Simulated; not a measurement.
ScInNi4:

```
In Ni Sc
1.0
     0.00000    3.41737    3.41737
     3.41737    0.00000    3.41737
     3.41737    3.41737    0.00000
In Ni Sc
1 4 1
Direct
  0.00000 0.00000 0.00000
  0.62543 0.62543 0.62543
  0.62543 0.62543 0.12370
  0.62543 0.12370 0.62543
  0.12370 0.62543 0.62543
  0.25000 0.25000 0.25000
```

The cell comes from a database or a generator and needn't be the stable form of this composition.

* Program: an electronic-structure code
* Task: single point
* Functional: PBE
* Potentials or basis: built-in PAW
* Cutoff: 420 eV (not typed: the program's choice for these potentials)
* k mesh: 7 × 7 × 7
* Occupations: fermi-dirac, width 0.05 eV
* Spin: collinear spin, ferromagnetic start
* Starting moments: [0.0, 1.0, 1.0, 1.0, 1.0, 0.0] μB

On this cell: pressure 5.3 GPa; largest force 0.031 eV/Å; net moment 0.00 μB per cell; band gap on the k mesh none (metal or under the smearing width).

The same run follows on a disturbed copy (atoms moved at random, drawn with an rms of 0.05 Å):

```
In Ni Sc
1.0
     0.00000    3.41737    3.41737
     3.41737    0.00000    3.41737
     3.41737    3.41737    0.00000
In Ni Sc
1 4 1
Direct
  0.99454 0.00179 0.99353
  0.62447 0.62482 0.61702
  0.63121 0.61460 0.12215
  0.62138 0.12989 0.62809
  0.11930 0.62937 0.62380
  0.24021 0.25349 0.25202
```

What does the disturbed cell give?

The energy (extrapolated to zero smearing) moves by +5.3 meV/atom; pressure 5.5 GPa; largest force 0.555 eV/Å; net moment 0.00 μB per cell; band gap on the k mesh none (metal or under the smearing width).

Forces on the atoms (eV/Å):
```
In   0.136  0.231  0.013
Ni   0.443  0.129  0.256
Ni   0.160 -0.377 -0.012
Ni  -0.319  0.040 -0.452
Ni  -0.183 -0.068  0.081
Sc  -0.236  0.045  0.114
```

Stress tensor (GPa, compression positive):
```
 5.47  0.09 -0.05
 0.09  5.43 -0.29
-0.05 -0.29  5.49
```

Caveats: the starting moments weren't kept.

Of two timed runs behind this (PBE single point; inputs of 6 atoms), the shorter took 15 s of wall time and the longer 2.6 min, on 2 threads of Arm Neoverse V2. Launch command: `dft run input.yaml --threads 2 --pin off --max-ram 5120MiB --backend cpu --events-out ev --progress --plain --runs-dir out`. The hosts were shared, so the times are rough. The program was a development build.
